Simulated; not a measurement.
# CH₄B₂OSi: single points with varied inputs

Aim: run CH₄B₂OSi under a spread of inputs, and see what each costs and gives.

Method: the settings change from run to run; program: unnamed code, Gaussian basis.

**1. The geometry**

The structure was relaxed beforehand with PBE0-D4 in a triple-zeta def2 set.

9 atoms, charge 0, spin multiplicity 1.

Atoms are counted from 1 here; the program's logs count them from 0.

Bond lengths: B1–B2 1.651 Å, B1–H6 1.199 Å, B1–H7 1.198 Å, B2–Si3 1.849 Å, B2–C4 1.460 Å, Si3–H8 1.482 Å, Si3–H9 1.487 Å, C4–O5 1.140 Å. Angles: B2–B1–H6 119.7°, B2–B1–H7 122.7°, H6–B1–H7 117.5°, B1–B2–Si3 121.1°, B1–B2–C4 124.3°, Si3–B2–C4 114.6°, B2–Si3–H8 122.0°, B2–Si3–H9 127.7°, H8–Si3–H9 110.3°, B2–C4–O5 179.8°.

**2. B97M-V/6-31G**

Set apart from the defaults: high accuracy.

The input, in.yaml:

```yaml
crystal:
  periodic: [false, false, false]
  atoms:
    - {symbol: B, position_ang: [-0.956850, 0.955985, -0.942902]}
    - {symbol: B, position_ang: [0.235905, 0.068654, -0.224217]}
    - {symbol: Si, position_ang: [-0.082702, -0.873633, 1.334432]}
    - {symbol: C, position_ang: [1.598119, -0.047251, -0.737867]}
    - {symbol: O, position_ang: [2.661166, -0.135636, -1.141369]}
    - {symbol: H, position_ang: [-2.048765, 0.995043, -0.448557]}
    - {symbol: H, position_ang: [-0.784123, 1.575146, -1.954172]}
    - {symbol: H, position_ang: [-1.408376, -0.869000, 1.997036]}
    - {symbol: H, position_ang: [0.874126, -1.715508, 2.100516]}
basis:
  gaussian: {orbitals: 6-31G}
hamiltonian: {xc: {name: B97M-V}}
accuracy: high
output: {forces: true}
```

Run with:

```sh
$ dft run in.yaml --threads 2 --pin off --events-out ev --progress --plain --max-ram 4352MiB
```

What it wrote:

```text
Functional definition: B97M-V
  name "B97M-V"
  cite "Mardirossian & Head-Gordon, J. Chem. Phys. 142, 074111 (2015) doi:10.1063/1.4907719"
  cite "Becke, J. Chem. Phys. 107, 8554 (1997) doi:10.1063/1.475007"
  cite "Vydrov & Van Voorhis, J. Chem. Phys. 133, 244103 (2010) doi:10.1063/1.3521275"
  # Of w^i u^j: cxij and so on, Table III.
  parameter cx00 = 1.000
  parameter cx01 = 1.308
  parameter cx02 = 1.901
  parameter cx10 = 0.416
  parameter cx11 = 3.070
  parameter css00 = 1.000
  parameter css02 = -1.855
  parameter css10 = -5.668
  parameter css32 = -20.497
  parameter css42 = -20.364
  parameter cos00 = 1.000
  parameter cos01 = 1.573
  parameter cos03 = -6.298
  parameter cos10 = 2.535
  parameter cos32 = -6.427
  parameter b = 6.0
  parameter c = 0.01
  gx(w, u) = cx00 + cx01*u + cx02*u^2 + (cx10 + cx11*u)*w
  gss(w, u) = css00 + css02*u^2 + css10*w + (css32*w^3 + css42*w^4)*u^2
  gos(w, u) = cos00 + cos01*u + cos03*u^3 + cos10*w + cos32*w^3*u^2
  exchange = spin_sum(e_x_unif_s*gx(b97_w, b97_u_x))
  correlation = spin_sum(e_c_pw_mod_same_spin*gss(b97_w, b97_u_same))
      + integral(e_c_pw_mod_opposite_spin*gos(b97_w_opposite, b97_u_opposite)) + vv10(b, c)
1407 factors; integrals over basis functions are off by at most 4.2e-9 eV
mean field evaluation 1: about -12368.5388 eV, gradient 3.8e1 eV
mean field evaluation 2: about -12355.4907 eV, gradient 6.9e1 eV
mean field evaluation 4: about -12372.7362 eV, gradient 8.7e0 eV
mean field evaluation 8: about -12373.0001 eV, gradient 5.3e-1 eV
mean field evaluation 16: about -12372.9848 eV, gradient 1.2e-4 eV
mean field -12372.98477994 eV, -454.6988039525 hartree, gradient 3.7e-8 eV, S^2 0.000000; 0 other end points of the search recorded, 0 dependent functions left out
the calculation of the forces begins
reference -12372.98478494 eV, -454.6988041364 hartree; 21, 21 occupied and 36, 36 virtual orbitals, 1407 factors
Total energy: -12372.98478494 eV, -454.6988041364 hartree
Atom 0 at    -0.956850     0.955985    -0.942902 Å, force     0.069391    -0.014136    -0.015449 eV/Å
Atom 1 at     0.235905     0.068654    -0.224217 Å, force     0.143065     0.189941    -0.353240 eV/Å
Atom 2 at    -0.082702    -0.873633     1.334432 Å, force    -0.138874    -0.142871     0.285505 eV/Å
Atom 3 at     1.598119    -0.047251    -0.737867 Å, force    -3.371769     0.331938     1.200741 eV/Å
Atom 4 at     2.661166    -0.135636    -1.141369 Å, force     3.440666    -0.270599    -1.328284 eV/Å
Atom 5 at    -2.048765     0.995043    -0.448557 Å, force    -0.068789     0.015305     0.012011 eV/Å
Atom 6 at    -0.784123     1.575146    -1.954172 Å, force    -0.030584     0.057528    -0.068828 eV/Å
Atom 7 at    -1.408376    -0.869000     1.997036 Å, force    -0.234115     0.003816     0.110792 eV/Å
Atom 8 at     0.874126    -1.715508     2.100516 Å, force     0.191009    -0.170922     0.156752 eV/Å
Dipole moment:     0.095092    -0.215112     0.271510 e Å
```

Run time: 28 s. Hardware: 2 threads of Intel Xeon Platinum 8259CL at 2.50GHz, shared host; peak memory 0.46 GiB.

Largest force 3.698 eV/Å, dipole 1.73 D.

**3. SVWN5/6-31G***

Set apart from the defaults: charge -1, multiplicity 2, the search for lower states set to light.

in.yaml: that of step 2 with these lines changed.

```diff
@@ -13,5 +13,7 @@
 basis:
-  gaussian: {orbitals: 6-31G}
-hamiltonian: {xc: {name: B97M-V}}
-accuracy: high
+  gaussian: {orbitals: "6-31G*"}
+total_charge: -1
+magnetization: {spin_polarized: true, initial_magnetization: 1}
+hamiltonian: {xc: {name: SVWN5}}
+scf: {lower_state_search: light}
 output: {forces: true}
```

Launched as before.

What it wrote:

```text
Functional definition: SVWN5
  name "SVWN5"
  cite "Dirac, Proc. Camb. Phil. Soc. 26, 376 (1930) doi:10.1017/S0305004100016108"
  cite "Slater, Phys. Rev. 81, 385 (1951) doi:10.1103/PhysRev.81.385"
  cite "Vosko, Wilk & Nusair, Can. J. Phys. 58, 1200 (1980) doi:10.1139/p80-159"
  exchange = slater_x
  correlation = vwn5_c
958 factors; their error is unknown
mean field evaluation 1: about -12299.5077 eV, gradient 2.9e1 eV
mean field evaluation 2: about -12205.3161 eV, gradient 1.0e2 eV
mean field evaluation 4: about -12305.7391 eV, gradient 9.1e0 eV
mean field evaluation 8: about -12306.2134 eV, gradient 1.3e-1 eV
mean field evaluation 16: about -12306.1362 eV, gradient 8.4e-4 eV
mean field -12306.13622795 eV, -452.2421649785 hartree, gradient 3.9e-5 eV, S^2 0.751754; 2 other end points of the search recorded, 0 dependent functions left out
the calculation of the forces begins
reference -12306.13625958 eV, -452.2421661407 hartree; 22, 21 occupied and 65, 66 virtual orbitals, 958 factors
Total energy: -12306.13625958 eV, -452.2421661407 hartree
Atom 0 at    -0.956850     0.955985    -0.942902 Å, force     0.973900    -0.549338     0.325536 eV/Å
Atom 1 at     0.235905     0.068654    -0.224217 Å, force     0.549268     0.747487    -1.386495 eV/Å
Atom 2 at    -0.082702    -0.873633     1.334432 Å, force    -0.191762    -0.526735     0.878565 eV/Å
Atom 3 at     1.598119    -0.047251    -0.737867 Å, force    -5.004327     0.651933     1.547024 eV/Å
Atom 4 at     2.661166    -0.135636    -1.141369 Å, force     4.219287    -0.374732    -1.565220 eV/Å
Atom 5 at    -2.048765     0.995043    -0.448557 Å, force    -0.465989     0.046463     0.165674 eV/Å
Atom 6 at    -0.784123     1.575146    -1.954172 Å, force     0.031831     0.294443    -0.452459 eV/Å
Atom 7 at    -1.408376    -0.869000     1.997036 Å, force    -0.369063    -0.024516     0.222752 eV/Å
Atom 8 at     0.874126    -1.715508     2.100516 Å, force     0.256855    -0.265005     0.264621 eV/Å
Dipole moment:     0.561679    -0.145377    -0.066543 e Å
```

Run time: 1.8 s. Hardware: 2 threads of Intel Xeon Platinum 8259CL at 2.50GHz, shared host.

Largest force 5.278 eV/Å, ⟨S²⟩ 0.752.

**4. rPW86-PBE/STO-3G**

Options: charge -1, multiplicity 2.

in.yaml: that of step 3 with these lines changed.

```diff
@@ -13,7 +13,5 @@
 basis:
-  gaussian: {orbitals: "6-31G*"}
+  gaussian: {orbitals: STO-3G}
 total_charge: -1
 magnetization: {spin_polarized: true, initial_magnetization: 1}
-hamiltonian: {xc: {name: SVWN5}}
-scf: {lower_state_search: light}
-output: {forces: true}
+hamiltonian: {xc: {name: rPW86-PBE}}
```

Launched as before.

What it wrote:

```text
Functional definition: rPW86-PBE
  name "rPW86-PBE"
  cite "Murray, Lee & Langreth, J. Chem. Theory Comput. 5, 2754 (2009) doi:10.1021/ct900365q"
  cite "Perdew, Burke & Ernzerhof, Phys. Rev. Lett. 77, 3865 (1996) doi:10.1103/PhysRevLett.77.3865"
  parent pbe
  exchange = rpw86_x
  correlation = pbe_c
423 factors; integrals over basis functions are off by at most 1.0e-4 eV
mean field evaluation 1: about -12232.6435 eV, gradient 3.0e1 eV
mean field evaluation 2: about -12129.9101 eV, gradient 7.8e1 eV
mean field evaluation 4: about -12238.1028 eV, gradient 2.1e1 eV
mean field evaluation 8: about -12241.7496 eV, gradient 4.0e-1 eV
mean field evaluation 16: about -12241.6291 eV, gradient 2.5e-3 eV
mean field evaluation 32: about -12241.1790 eV, gradient 6.5e0 eV
mean field -12241.62908574 eV, -449.8715712267 hartree, gradient 4.0e-5 eV, S^2 0.756798; 4 other end points of the search recorded, 0 dependent functions left out
reference -12241.62915874 eV, -449.8715739093 hartree; 22, 21 occupied and 11, 12 virtual orbitals, 423 factors
Total energy: -12241.62915874 eV, -449.8715739093 hartree
```

It took 3.6 s on 2 threads of Intel Xeon Platinum 8259CL at 2.50GHz, shared host.

⟨S²⟩ 0.757.

**5. CAM-B3LYP/cc-pVTZ**

Options: D3(BJ) with three-body dispersion, high accuracy.

in.yaml: that of step 4 with these lines changed.

```diff
@@ -13,5 +13,4 @@
 basis:
-  gaussian: {orbitals: STO-3G}
-total_charge: -1
-magnetization: {spin_polarized: true, initial_magnetization: 1}
-hamiltonian: {xc: {name: rPW86-PBE}}
+  gaussian: {orbitals: cc-pVTZ}
+hamiltonian: {xc: {name: CAM-B3LYP}, dispersion: d3bjatm}
+accuracy: high
```

The command is unchanged.

What it wrote:

```text
Functional definition: CAM-B3LYP
  name "CAM-B3LYP"
  cite "Yanai, Tew & Handy, Chem. Phys. Lett. 393, 51 (2004) doi:10.1016/j.cplett.2004.06.011"
  cite "Iikura, Tsuneda, Yanai & Hirao, J. Chem. Phys. 115, 3540 (2001) doi:10.1063/1.1383587"
  cite "Becke, Phys. Rev. A 38, 3098 (1988) doi:10.1103/PhysRevA.38.3098"
  cite "Lee, Yang & Parr, Phys. Rev. B 37, 785 (1988) doi:10.1103/PhysRevB.37.785"
  cite "Vosko, Wilk & Nusair, Can. J. Phys. 58, 1200 (1980) doi:10.1139/p80-159"
  parameter alpha = 0.19
  parameter beta = 0.46
  parameter omega = 0.33/bohr
  parameter ac = 0.81
  # Exact exchange under (alpha + beta erf(omega r))/r, Becke's under what is left of 1/r.
  exchange = (1 - alpha - beta)*b88_x + beta*b88_x_sr(omega) + alpha*exact_x + beta*exact_x_lr(omega)
  correlation = (1 - ac)*vwn5_c + ac*lyp_c
3607 factors; integrals over basis functions are off by at most 8.2e-9 eV
590 factors; integrals over basis functions are off by at most 1.9e-9 eV
mean field evaluation 1: about -12372.4400 eV, gradient 4.1e1 eV
mean field evaluation 2: about -12370.8374 eV, gradient 5.0e1 eV
mean field evaluation 4: about -12376.7232 eV, gradient 4.6e0 eV
mean field evaluation 8: about -12376.9045 eV, gradient 5.7e-1 eV
mean field evaluation 16: about -12376.9054 eV, gradient 2.4e-4 eV
mean field -12376.90536242 eV, -454.8428827011 hartree, gradient 6.5e-8 eV, S^2 0.000000; 0 other end points of the search recorded, 0 dependent functions left out
reference -12376.90538345 eV, -454.8428834741 hartree; 21, 21 occupied and 189, 189 virtual orbitals, 3607 factors
Total energy: -12377.07729546 eV, -454.8492011237 hartree
```

It took 19 s on 2 threads of Intel Xeon Platinum 8259CL at 2.50GHz, shared host; peak memory 1.4 GiB.

**6. wB97M-V/x2c-TZVPPall**

in.yaml: that of step 5 with these lines changed.

```diff
@@ -13,4 +13,4 @@
 basis:
-  gaussian: {orbitals: cc-pVTZ}
-hamiltonian: {xc: {name: CAM-B3LYP}, dispersion: d3bjatm}
-accuracy: high
+  gaussian: {orbitals: x2c-TZVPPall}
+hamiltonian: {xc: {name: wB97M-V}}
+output: {forces: true}
```

Launched as before.

What it wrote:

```text
Functional definition: wB97M-V
  name "wB97M-V"
  cite "Mardirossian & Head-Gordon, J. Chem. Phys. 144, 214110 (2016) doi:10.1063/1.4952647"
  cite "Becke, J. Chem. Phys. 107, 8554 (1997) doi:10.1063/1.475007"
  cite "Vydrov & Van Voorhis, J. Chem. Phys. 133, 244103 (2010) doi:10.1063/1.3521275"
  # Of w^i u^j: cxij and so on, Table III.
  parameter omega = 0.3/bohr
  parameter cx = 0.15
  parameter cx01 = 1.007
  parameter cx10 = 0.259
  parameter css00 = 0.443
  parameter css04 = -1.437
  parameter css10 = -4.535
  parameter css20 = -3.390
  parameter css43 = 4.278
  parameter cos00 = 1.000
  parameter cos10 = 1.358
  parameter cos20 = 2.924
  parameter cos21 = -8.812
  parameter cos60 = -1.390
  parameter cos61 = 9.142
  parameter b = 6.0
  parameter c = 0.01
  gx(w, u) = 1 - cx + cx01*u + cx10*w
  gss(w, u) = css00 + css04*u^4 + css10*w + css20*w^2 + css43*w^4*u^3
  gos(w, u) = cos00 + cos10*w + (cos20 + cos21*u)*w^2 + (cos60 + cos61*u)*w^6
  exchange = spin_sum(e_x_unif_sr(omega)*gx(b97_w, b97_u_x)) + cx*exact_x_sr(omega) + exact_x_lr(omega)
  correlation = spin_sum(e_c_pw_mod_same_spin*gss(b97_w, b97_u_same))
      + integral(e_c_pw_mod_opposite_spin*gos(b97_w_opposite, b97_u_opposite)) + vv10(b, c)
1209 factors; their error is unknown
294 factors; integrals over basis functions are off by at most 1.3e-5 eV
mean field evaluation 1: about -12391.6048 eV, gradient 3.9e1 eV
mean field evaluation 2: about -12392.3235 eV, gradient 3.9e1 eV
mean field evaluation 4: about -12395.3794 eV, gradient 3.2e0 eV
mean field evaluation 8: about -12395.4135 eV, gradient 8.4e-2 eV
mean field evaluation 16: about -12395.4159 eV, gradient 1.0e-4 eV
mean field -12395.41590273 eV, -455.5231325106 hartree, gradient 4.8e-5 eV, S^2 0.000000; 0 other end points of the search recorded, 0 dependent functions left out
the calculation of the forces begins
reference -12395.41595773 eV, -455.5231345318 hartree; 21, 21 occupied and 201, 201 virtual orbitals, 1209 factors
Total energy: -12395.41595773 eV, -455.5231345318 hartree
Relativity: scalar
Atom 0 at    -0.956850     0.955985    -0.942902 Å, force     0.009331     0.010612    -0.022621 eV/Å
Atom 1 at     0.235905     0.068654    -0.224217 Å, force    -0.361233    -0.061743     0.274194 eV/Å
Atom 2 at    -0.082702    -0.873633     1.334432 Å, force     0.027465     0.060482    -0.099815 eV/Å
Atom 3 at     1.598119    -0.047251    -0.737867 Å, force     0.384969    -0.035863    -0.142803 eV/Å
Atom 4 at     2.661166    -0.135636    -1.141369 Å, force    -0.191103     0.013599     0.076319 eV/Å
Atom 5 at    -2.048765     0.995043    -0.448557 Å, force     0.128864     0.003717    -0.070860 eV/Å
Atom 6 at    -0.784123     1.575146    -1.954172 Å, force    -0.041930    -0.067948     0.124344 eV/Å
Atom 7 at    -1.408376    -0.869000     1.997036 Å, force     0.172604    -0.017102    -0.063524 eV/Å
Atom 8 at     0.874126    -1.715508     2.100516 Å, force    -0.128968     0.094246    -0.075234 eV/Å
Dipole moment:     0.115498    -0.280731     0.358599 e Å
```

It took 15 s on 2 threads of Intel Xeon Platinum 8259CL at 2.50GHz, shared host; peak memory 0.7 GiB.

Largest force 0.458 eV/Å, dipole 2.26 D.

(Part 1 of 2 ends here.)
